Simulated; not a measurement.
# InGaP2: biaxial against axial strain, part 2 of 3

Aim: for InGaP2, map the energy over biaxial and axial strain.

DFT PBEsol, scalar-relativistic, plane waves, PAW.

## Step 9: Point p = -0.080, q = 0.080

Contents of input.yaml:

```yaml
crystal:
  lattice:
    - [1.8395399488, 1.0620588845, 7.0868181652]
    - [-1.8395399488, 1.0620588845, 7.0868181652]
    - [0.0, -2.1241177694, 7.0868181651]
  atoms:
    - { symbol: In, position: [0.5007126257, 0.5007126257, 0.5007126257] }
    - { symbol: Ga, position: [6.39492e-05, 6.39492e-05, 6.39492e-05] }
    - { symbol: P, position: [0.11936314, 0.11936314, 0.11936314] }
    - { symbol: P, position: [0.629859285, 0.629859285, 0.629859285] }
basis:
  ecutwfc: 420
kpoints:
  mp_grid: { grid: [12, 12, 12] }
hamiltonian:
  xc: pbesol
scf:
  occupations: { method: gaussian, width: 0.05 }
output:
  forces: true
  stress: true
  eigenvalues: true
  write_density: true
  write_potential: true
  elf: true
  volumetric_format: npy
```

Run with:

```bash
$ dft run input.yaml --threads 2 --pin off --max-ram 5120MiB --backend cpu --events-out ev --progress --plain --runs-dir out
```

Log:

```text
Warning: RAYON_NUM_THREADS=2 ignored (pool sized by the plan → 2); use --threads N
basis.fft_grid_basis auto: the FFT boxes are laid along the combinations [[1, -1, 0], [0, 1, 0], [0, -1, 1]] of the cell's own vectors, 3.679, 7.398 and 3.679 Å long. The dense box has 25×50×25 points. Along the cell's own vectors, as sized, it would have 50×50×50, 4.00 times as many. Of the 6 symmetry operations that the crystal satisfies within crystal.symmetry.tolerance (time reversal apart; of a slab, those that keep its plane) the dense box along the cell's own vectors carries 6, and the one as laid loses 4 of those. basis.fft_grid_basis: typed keeps the cell's own vectors: state it where this run's energies or levels are differenced outside the engine with another run's, or held beside a run that keeps those vectors. Those combinations have planes normal to reciprocal vector 3, as the cell's own vectors have. Each planar average written beside output.write_density, output.write_potential has a row for each plane of the box: 25. The volumetric files lie along those combinations, not along the cell's own vectors: a cube or XSF file states them, and fields.json those of NumPy files.
[... 8 set-up lines as earlier in the session ...]
Crystal: 4 atoms, lattice volume = 83.073 Å³
Basis set: ecut = 420 eV, 1625 PW (Γ), FFT grids on a1−a2, a2, −a2+a3, exchange–correlation on 50×100×50 points (8 copies of the dense FFT grid, shifted against one another)
Bands: 22, of which v1, the nominal top of the filled ones, is band 18 counted from 1 (17 counted from 0)
[... 1 set-up line as earlier in the session ...]
Space group: R3m (ITA 160), of the structure as read, at distance tolerance 4.4e-5 Å
k-points: 189 of 1728 (time reversal used)
[... 13 set-up lines as earlier in the session ...]
SCF iter   1: F=—  HF=-10748.827839 eV  |F-HF|=—  |Δ(HF+E_count)|=         —  Δρ=4.74e-3  dr2=3.82e-2  ethr=1.77e-3  ⟨swp⟩=6.9  Hψ=22180  notcnv=0
preconditioner: auto → Resta (q_TF=auto, 2.373 Å⁻¹)  ε∞=4.2  [insulator: Δε(μ)=0.265 eV  Ē_g=13.724 eV  σ=0.050 eV  W_gap=0.79  n_scr=22 (ndim 8)  ℏωp=24.4 eV  f_vac=0.004  D(μ)=0.05/eV (n_scr^D=0)  ε∞_Penn≈4.2]
SCF iter   2: F=—  HF=-10748.816434 eV  |F-HF|=—  |Δ(HF+E_count)|=   1.14e-2  Δρ=2.02e-3  dr2=7.32e-3  ethr=1.06e-4  ⟨swp⟩=2.0  Hψ=7296  notcnv=0
SCF iter   3: F=—  HF=-10748.814371 eV  |F-HF|=—  |Δ(HF+E_count)|=   2.06e-3  Δρ=5.02e-4  dr2=3.65e-4  ethr=2.03e-5  ⟨swp⟩=2.4  Hψ=5900  notcnv=0
SCF iter   4: F=—  HF=-10748.814339 eV  |F-HF|=—  |Δ(HF+E_count)|=   3.16e-5  Δρ=2.86e-4  dr2=6.01e-5  ethr=1.01e-6  ⟨swp⟩=2.0  Hψ=7598  notcnv=0
SCF iter   5: F=—  HF=-10748.814311 eV  |F-HF|=—  |Δ(HF+E_count)|=   2.77e-5  Δρ=7.80e-5  dr2=5.83e-6  ethr=1.67e-7  ⟨swp⟩=2.0  Hψ=7809  notcnv=0
SCF iter   6: F=—  HF=-10748.814313 eV  |F-HF|=—  |Δ(HF+E_count)|=   1.65e-6  Δρ=2.57e-5  dr2=6.79e-7  ethr=1.62e-8  ⟨swp⟩=2.0  Hψ=7872  notcnv=0
SCF iter   7: F=-10748.814313 eV  HF=-10748.814313 eV  |F-HF|=2.96e-8  |Δ(HF+E_count)|=   4.88e-7  Δρ=5.77e-6  dr2=2.97e-8  ethr=2.78e-10  ⟨swp⟩=12.7  Hψ=32754  notcnv=0
SCF 1 converged in 7 iterations: F = -10748.814313 eV  dr2 = 2.97e-8
SCF converged after 7 iterations
Free energy (F): -10748.814313 eV
Harris-Foulkes:  -10748.814313 eV  (|F-HF|=2.96e-8)
Internal energy: -10748.814247 eV  (E = F + TS)
E sigma→0 (E₀):  -10748.814280 eV
Entropy (-TS):   -0.000067 eV (-0.017 meV/atom)
Fermi energy:    8.729412 eV
--- Per-component energies (eV) ---
  E_band       = -81.007128
  E_kinetic    = 506.894483
  E_local      = -3530.549306  (includes V_loc(G=0)·N_el)
  E_nonlocal   = 863.858364
  E_hartree    = 1545.826226
  E_xc         = -407.074287
  E_vxc        = -283.387020  (∫ρ·V_xc dr)
  E_paw        = -7142.164173  (= ΣΔE_a)
  E_vpaw       = -729.477276  (= ΣTr[D̂ρ^β])
  E_aug_tail   = -0.000086  (compensation charges beyond the density's cutoff)
  E_ewald      = -2586.796541
  E_core_change = 1.191072  (= ΣΔE_core)
  E_smearing   = -0.000067  (= −TS)
  E_closure    = -0.000000  (closes the sum)
  Σ components = -10748.814313   (vs F -10748.814313, Δ=0.00e0)
--- Forces (eV/Å), atoms counted from 1 ---
  atom   1  In     0.00000000    -0.00000000     1.73615312
  atom   2  Ga     0.00000000    -0.00000000     1.06516045
  atom   3  P     -0.00000000     0.00000000    -1.78437113
  atom   4  P     -0.00000000     0.00000000    -1.01694597
  max |Σ_I F_I| component: 3.53e-6 eV/Å
--- Stress (GPa, compression-positive) ---
       19.995133       0.000000       0.000000
        0.000000      19.995133       0.000000
        0.000000       0.000000      -6.401824
  P = ⅓ Tr σ = 11.1961 GPa (111.961 kbar)
--- Band table (eV; the first three rows and the last of 189) ---
  k-point 0: bands = ["-6.7772", "-6.7344", "-6.7344", "-6.6166", "-6.6166", "-6.2976", "-6.2941", "-6.2941", "-6.0342", "-6.0342", "-4.6212", "-3.1776", "1.4848", "7.3507", "7.5021", "7.5021", "8.5813", "8.6994", "8.6994", "10.9496", "12.1891", "12.6079"]
  k-point 1: bands = ["-6.7844", "-6.7307", "-6.7291", "-6.6187", "-6.6159", "-6.3502", "-6.2842", "-6.2483", "-6.0417", "-6.0328", "-4.5207", "-3.0910", "1.5652", "6.7942", "7.2657", "7.3465", "7.9699", "8.5103", "8.9152", "11.4292", "12.3749", "12.7230"]
  k-point 2: bands = ["-6.8020", "-6.7209", "-6.7172", "-6.6242", "-6.6136", "-6.4149", "-6.2587", "-6.2011", "-6.0594", "-6.0271", "-4.2276", "-2.8368", "1.7889", "5.4951", "6.5485", "6.9778", "7.2477", "8.0682", "9.3118", "11.3840", "12.2598", "13.3996"]
  k-point 188: bands = ["-6.7763", "-6.7341", "-6.7341", "-6.6162", "-6.6162", "-6.3059", "-6.2947", "-6.2947", "-6.0344", "-6.0344", "-4.2317", "-3.8065", "3.5203", "3.6724", "7.5859", "7.5859", "8.5364", "8.5364", "10.8720", "11.8693", "12.5019", "12.8181"]
```

Run time: 47 s. Hardware: 2 threads of Intel Xeon at 2.50GHz (Skylake/Cascade Lake), shared host; peak memory 0.59 GiB.

The maps below are laid out on this run's own conventional cell (a, b, c = 3.679, 3.679, 21.260 Å).

Density in a lattice plane of the grid's cell (edges 3.68 and 21.26 Å, at 0.333 of the third edge), which holds In and Ga and P.

Ten even steps from ' ' (0.02 e/Å³) to '@' (14.69 e/Å³):
```
            
            
      ..++..
        ..  
            
            
            
            
            
            
            
            
        @@  
            
            
            
            
            
            
            
```
Columns run along the first of these edges and rows up along the second, over one cell in 6 and 20 even steps from the bottom left corner. Atoms in the plane (fractional): In at (0.67, 0.83), Ga at (0.67, 0.33), P at (0.67, 0.45), P at (0.67, 0.96).

ELF in the same plane.

Values, 12 rows by 6 columns:
```
0.33 0.04 0.33 0.80 0.90 0.80
0.28 0.47 0.28 0.14 0.00 0.14
0.43 0.58 0.43 0.13 0.06 0.13
0.51 0.54 0.50 0.17 0.03 0.17
0.33 0.52 0.33 0.06 0.01 0.06
0.28 0.24 0.28 0.66 0.59 0.66
0.43 0.05 0.43 0.82 0.89 0.82
0.50 0.56 0.50 0.16 0.50 0.16
0.33 0.49 0.33 0.09 0.05 0.09
0.28 0.26 0.28 0.17 0.05 0.17
0.44 0.63 0.44 0.07 0.02 0.07
0.50 0.25 0.51 0.79 0.63 0.79
```
Columns run along the first of these edges and rows up along the second, over one cell in 6 and 12 even steps from the bottom left corner. Atoms in the plane (fractional): In at (0.67, 0.83), Ga at (0.67, 0.33), P at (0.67, 0.45), P at (0.67, 0.96).

Both are smooth fields of the valence electrons: close to the nuclei they are not physical.

Maxima of ELF outside the ion cores: 0.91 in the shell around P, 0.8 Å from P; 0.91 on the P–Ga line, 0.7 Å from P; 0.88 on the P–In line, 0.8 Å from P.

## Step 10: At p = 0.000, q = -0.080

input.yaml, as its differences from that of step 9:

```diff
@@ -2,5 +2,5 @@
   lattice:
-    - [1.8395399488, 1.0620588845, 7.0868181652]
-    - [-1.8395399488, 1.0620588845, 7.0868181652]
-    - [0.0, -2.1241177694, 7.0868181651]
+    - [1.9994999444, 1.154411831, 6.0369191778]
+    - [-1.9994999444, 1.154411831, 6.0369191778]
+    - [0.0, -2.3088236624, 6.0369191777]
   atoms:
@@ -22,5 +22 @@
   eigenvalues: true
-  write_density: true
-  write_potential: true
-  elf: true
-  volumetric_format: npy
```

Run with:

```bash
$ dft run input.yaml --threads 2 --pin off --max-ram 5120MiB --backend cpu --events-out ev --progress --plain --runs-dir out
```

Log, cut to the lines that bear on the results:

```text
[...]
SCF converged after 7 iterations
Free energy (F): -10749.348619 eV
[...]
E sigma→0 (E₀):  -10749.348619 eV
Fermi energy:    8.473448 eV
[...]
--- Forces (eV/Å), atoms counted from 1 ---
  atom   1  In     0.00000000     0.00000000    -1.34770185
  atom   2  Ga     0.00000000     0.00000000    -1.53250034
  atom   3  P      0.00000000    -0.00000000     1.46939740
  atom   4  P     -0.00000000    -0.00000000     1.41080539
[...]
--- Stress (GPa, compression-positive) ---
        2.358449       0.000000       0.000000
        0.000000       2.358449      -0.000000
        0.000000      -0.000000      21.643354
  P = ⅓ Tr σ = 8.7868 GPa (87.868 kbar)
--- Band table (eV; the first three rows and the last of 189) ---
[... band rows left out ...]
[...]
```

Wall time 34 s (2 threads of Intel Xeon at 2.50GHz (Skylake/Cascade Lake), shared host); peak memory 0.58 GiB.

## Step 11: p = 0.000, q = 0.080

input.yaml, as its differences from that of step 10:

```diff
@@ -2,5 +2,5 @@
   lattice:
-    - [1.9994999444, 1.154411831, 6.0369191778]
-    - [-1.9994999444, 1.154411831, 6.0369191778]
-    - [0.0, -2.3088236624, 6.0369191777]
+    - [1.9994999444, 1.154411831, 7.0868181652]
+    - [-1.9994999444, 1.154411831, 7.0868181652]
+    - [0.0, -2.3088236624, 7.0868181651]
   atoms:
```

Run with:

```bash
$ dft run input.yaml --threads 2 --pin off --max-ram 5120MiB --backend cpu --events-out ev --progress --plain --runs-dir out
```

Log, cut to the lines that bear on the results:

```text
Warning: RAYON_NUM_THREADS=2 ignored (pool sized by the plan → 2); use --threads N
[...]
[... 5 set-up lines as earlier in the session ...]
[...]
Crystal: 4 atoms, lattice volume = 98.149 Å³
[...]
  atom   1  In     0.00000000    -0.00000000     0.22891987
  atom   2  Ga     0.00000000    -0.00000000     0.35917199
  atom   3  P     -0.00000000     0.00000000    -0.29619136
  atom   4  P     -0.00000000     0.00000000    -0.29186809
[...]
--- Stress (GPa, compression-positive) ---
       -1.561682       0.000000       0.000000
        0.000000      -1.561682       0.000000
        0.000000       0.000000      -9.920360
  P = ⅓ Tr σ = -4.3479 GPa (-43.479 kbar)
--- Band table (eV; the first three rows and the last of 189) ---
[... band rows left out ...]
[...]
```

Wall time 38 s (2 threads of Intel Xeon at 2.50GHz (Skylake/Cascade Lake), shared host); peak memory 0.62 GiB.

## Step 12: Variant: dispersion d3bj

input.yaml, as its differences from that of step 11:

```diff
@@ -16,2 +16,3 @@
   xc: pbesol
+  dispersion: d3bj
 scf:
@@ -20,3 +21,3 @@
   forces: true
+  eigenvalues: true
   stress: true
-  eigenvalues: true
```

Run with:

```bash
$ dft run input.yaml --threads 2 --pin off --max-ram 5120MiB --backend cpu --events-out ev --progress --plain --runs-dir out
```

Log, cut to the lines that bear on the results:

```text
Warning: RAYON_NUM_THREADS=2 ignored (pool sized by the plan → 2); use --threads N
[...]
[... 5 set-up lines as earlier in the session ...]
[...]
Crystal: 4 atoms, lattice volume = 98.149 Å³
[...]
  atom   1  In     0.00000000    -0.00000000     0.22792184
  atom   2  Ga     0.00000000    -0.00000000     0.35674165
  atom   3  P     -0.00000000     0.00000000    -0.29386729
  atom   4  P     -0.00000000     0.00000000    -0.29076379
[...]
--- Stress (GPa, compression-positive) ---
       -3.309394       0.000000      -0.000000
        0.000000      -3.309394       0.000000
       -0.000000       0.000000     -11.679828
  P = ⅓ Tr σ = -6.0995 GPa (-60.995 kbar)
--- Band table (eV; the first three rows and the last of 189) ---
[... band rows left out ...]
[...]
```

Wall time 38 s (2 threads of Intel Xeon at 2.50GHz (Skylake/Cascade Lake), shared host); peak memory 0.63 GiB.

| run | ending | energy change | pressure (GPa) | gap (eV) | force (eV/Å) | cycles | time |
| --- | --- | --- | --- | --- | --- | --- | --- |
| step 11 | converged | 0 | -4.3 | 0.06 | 0.36 | 8 | 38 s |
| variant | converged | -268.1 meV/atom (offset of the dispersion model) | -6.1 | 0.06 | 0.36 | 8 | 38 s |

Changing the dispersion term moves the energy by -268.1 meV/atom, and the pressure goes from -4.3 to -6.1 GPa. The dispersion term adds attraction between atoms and pulls the pressure down.

## Step 13: At p = 0.080, q = -0.080

input.yaml, as its differences from that of step 11:

```diff
@@ -2,5 +2,5 @@
   lattice:
-    - [1.9994999444, 1.154411831, 7.0868181652]
-    - [-1.9994999444, 1.154411831, 7.0868181652]
-    - [0.0, -2.3088236624, 7.0868181651]
+    - [2.1594599399, 1.2467647775, 6.0369191778]
+    - [-2.1594599399, 1.2467647775, 6.0369191778]
+    - [0.0, -2.4935295554, 6.0369191777]
   atoms:
```

Run with:

```bash
$ dft run input.yaml --threads 2 --pin off --max-ram 5120MiB --backend cpu --events-out ev --progress --plain --runs-dir out
```

Log, cut to the lines that bear on the results:

```text
Warning: RAYON_NUM_THREADS=2 ignored (pool sized by the plan → 2); use --threads N
[...]
[... 5 set-up lines as earlier in the session ...]
[...]
Crystal: 4 atoms, lattice volume = 97.521 Å³
[...]
  atom   1  In     0.00000000     0.00000000    -2.08487618
  atom   2  Ga     0.00000000     0.00000000    -1.88456457
  atom   3  P      0.00000000    -0.00000000     2.14886347
  atom   4  P      0.00000000    -0.00000000     1.82054954
[...]
--- Stress (GPa, compression-positive) ---
       -9.452347       0.000000       0.000000
        0.000000      -9.452347      -0.000000
       -0.000000      -0.000000      15.117768
  P = ⅓ Tr σ = -1.2623 GPa (-12.623 kbar)
--- Band table (eV; the first three rows and the last of 189) ---
[... band rows left out ...]
[...]
```

It took 37 s on 2 threads of Intel Xeon at 2.50GHz (Skylake/Cascade Lake), shared host; peak memory 0.62 GiB.

## Step 14: At p = 0.080, q = 0.000

input.yaml, as its differences from that of step 13:

```diff
@@ -2,5 +2,5 @@
   lattice:
-    - [2.1594599399, 1.2467647775, 6.0369191778]
-    - [-2.1594599399, 1.2467647775, 6.0369191778]
-    - [0.0, -2.4935295554, 6.0369191777]
+    - [2.1594599399, 1.2467647775, 6.5618686715]
+    - [-2.1594599399, 1.2467647775, 6.5618686715]
+    - [0.0, -2.4935295554, 6.5618686714]
   atoms:
```

Run with:

```bash
$ dft run input.yaml --threads 2 --pin off --max-ram 5120MiB --backend cpu --events-out ev --progress --plain --runs-dir out
```

Log, cut to the lines that bear on the results:

```text
[...]
SCF converged after 8 iterations
Free energy (F): -10749.226224 eV
[...]
E sigma→0 (E₀):  -10749.226219 eV
Entropy (-TS):   -0.000010 eV (-0.003 meV/atom)
Fermi energy:    5.244275 eV
[...]
--- Forces (eV/Å), atoms counted from 1 ---
  atom   1  In     0.00000000     0.00000000    -0.62447535
  atom   2  Ga     0.00000000     0.00000000    -0.25611486
  atom   3  P      0.00000000    -0.00000000     0.59234091
  atom   4  P      0.00000000    -0.00000000     0.28825586
[...]
--- Stress (GPa, compression-positive) ---
       -9.877800       0.000000       0.000000
        0.000000      -9.877800      -0.000000
        0.000000      -0.000000      -2.406363
  P = ⅓ Tr σ = -7.3873 GPa (-73.873 kbar)
--- Band table (eV; the first three rows and the last of 189) ---
[... band rows left out ...]
[...]
```

Wall time 42 s (2 threads of Intel Xeon at 2.50GHz (Skylake/Cascade Lake), shared host); peak memory 0.66 GiB.

## Step 15: Changed: dr2_threshold 1.0e-09

input.yaml, as its differences from that of step 14:

```diff
@@ -18,5 +18,6 @@
   occupations: { method: gaussian, width: 0.05 }
+  convergence: { dr2_threshold: 1.0e-09 }
 output:
   forces: true
+  eigenvalues: true
   stress: true
-  eigenvalues: true
```

Run with:

```bash
$ dft run input.yaml --threads 2 --pin off --max-ram 5120MiB --backend cpu --events-out ev --progress --plain --runs-dir out
```

Log, cut to the lines that bear on the results:

```text
Warning: output.stress: scf.convergence.dr2_threshold = 1e-9 eV is looser than the 4e-10 eV advised for a printed stress (1e-10 eV for each atom of the cell: 4). What an SCF threshold leaves in a stress goes as its square root, and in the free energy as the threshold itself, and one [...]
Warning: RAYON_NUM_THREADS=2 ignored (pool sized by the plan → 2); use --threads N
[...]
[... 3 set-up lines as earlier in the session ...]
[...]
E sigma→0 (E₀):  -10749.226219 eV
Entropy (-TS):   -0.000010 eV (-0.003 meV/atom)
Fermi energy:    5.244239 eV
[...]
--- Forces (eV/Å), atoms counted from 1 ---
  atom   1  In     0.00000000     0.00000000    -0.62447079
  atom   2  Ga     0.00000000     0.00000000    -0.25611934
  atom   3  P      0.00000000    -0.00000000     0.59231032
  atom   4  P      0.00000000    -0.00000000     0.28827672
[...]
--- Stress (GPa, compression-positive) ---
       -9.877770       0.000000       0.000000
        0.000000      -9.877770      -0.000000
        0.000000      -0.000000      -2.406397
  P = ⅓ Tr σ = -7.3873 GPa (-73.873 kbar)
--- Band table (eV; the first three rows and the last of 189) ---
[... band rows left out ...]
[...]
```

It took 49 s on 2 threads of Intel Xeon at 2.50GHz (Skylake/Cascade Lake), shared host; peak memory 0.65 GiB.

| run | ending | energy change | pressure (GPa) | gap (eV) | force (eV/Å) | cycles | time |
| --- | --- | --- | --- | --- | --- | --- | --- |
| step 14 | converged | 0 | -7.4 | 0.13 | 0.62 | 8 | 42 s |
| variant | converged | 0.0 meV/atom | -7.4 | 0.13 | 0.62 | 10 | 49 s |

Same state: the changed convergence setting leaves the energy within 0.5 meV/atom. Cost: 10 SCF cycles against 8.

## Step 16: At p = 0.080, q = 0.080

input.yaml, as its differences from that of step 14:

```diff
@@ -2,5 +2,5 @@
   lattice:
-    - [2.1594599399, 1.2467647775, 6.5618686715]
-    - [-2.1594599399, 1.2467647775, 6.5618686715]
-    - [0.0, -2.4935295554, 6.5618686714]
+    - [2.1594599399, 1.2467647775, 7.0868181652]
+    - [-2.1594599399, 1.2467647775, 7.0868181652]
+    - [0.0, -2.4935295554, 7.0868181651]
   atoms:
```

Run with:

```bash
$ dft run input.yaml --threads 2 --pin off --max-ram 5120MiB --backend cpu --events-out ev --progress --plain --runs-dir out
```

Log, cut to the lines that bear on the results:

```text
Warning: RAYON_NUM_THREADS=2 ignored (pool sized by the plan → 2); use --threads N
[...]
[... 5 set-up lines as earlier in the session ...]
[...]
Crystal: 4 atoms, lattice volume = 114.481 Å³
[...]
  atom   1  In     0.00000000     0.00000000    -0.25282079
  atom   2  Ga     0.00000000    -0.00000000     0.22884320
  atom   3  P      0.00000000    -0.00000000     0.16590856
  atom   4  P      0.00000000     0.00000000    -0.14190362
[...]
--- Stress (GPa, compression-positive) ---
       -9.830668       0.000000      -0.000000
        0.000000      -9.830668       0.000000
       -0.000000       0.000000     -10.244667
  P = ⅓ Tr σ = -9.9687 GPa (-99.687 kbar)
--- Band table (eV; the first three rows and the last of 189) ---
[... band rows left out ...]
[...]
```

It took 44 s on 2 threads of Intel Xeon at 2.50GHz (Skylake/Cascade Lake), shared host; peak memory 0.68 GiB.

## Step 17: p = -0.080, q = -0.040

input.yaml, as its differences from that of step 16:

```diff
@@ -2,5 +2,5 @@
   lattice:
-    - [2.1594599399, 1.2467647775, 7.0868181652]
-    - [-2.1594599399, 1.2467647775, 7.0868181652]
-    - [0.0, -2.4935295554, 7.0868181651]
+    - [1.8395399488, 1.0620588845, 6.2993939246]
+    - [-1.8395399488, 1.0620588845, 6.2993939246]
+    - [0.0, -2.1241177694, 6.2993939246]
   atoms:
```

Run with:

```bash
$ dft run input.yaml --threads 2 --pin off --max-ram 5120MiB --backend cpu --events-out ev --progress --plain --runs-dir out
```

Log, cut to the lines that bear on the results:

```text
Warning: RAYON_NUM_THREADS=2 ignored (pool sized by the plan → 2); use --threads N
[...]
[... 5 set-up lines as earlier in the session ...]
[...]
Crystal: 4 atoms, lattice volume = 73.843 Å³
[...]
  atom   1  In     0.00000000    -0.00000000     1.35437048
  atom   2  Ga     0.00000000    -0.00000000     0.37016039
  atom   3  P      0.00000000     0.00000000    -1.25504530
  atom   4  P      0.00000000     0.00000000    -0.46947133
[...]
--- Stress (GPa, compression-positive) ---
       28.484649       0.000000      -0.000000
        0.000000      28.484649       0.000000
       -0.000000       0.000000      17.399243
  P = ⅓ Tr σ = 24.7895 GPa (247.895 kbar)
--- Band table (eV; the first three rows and the last of 189) ---
[... band rows left out ...]
[...]
```

Run time: 31 s. Hardware: 2 threads of Intel Xeon at 2.50GHz (Skylake/Cascade Lake), shared host; peak memory 0.55 GiB.

(Part 2 of 3 ends here.)
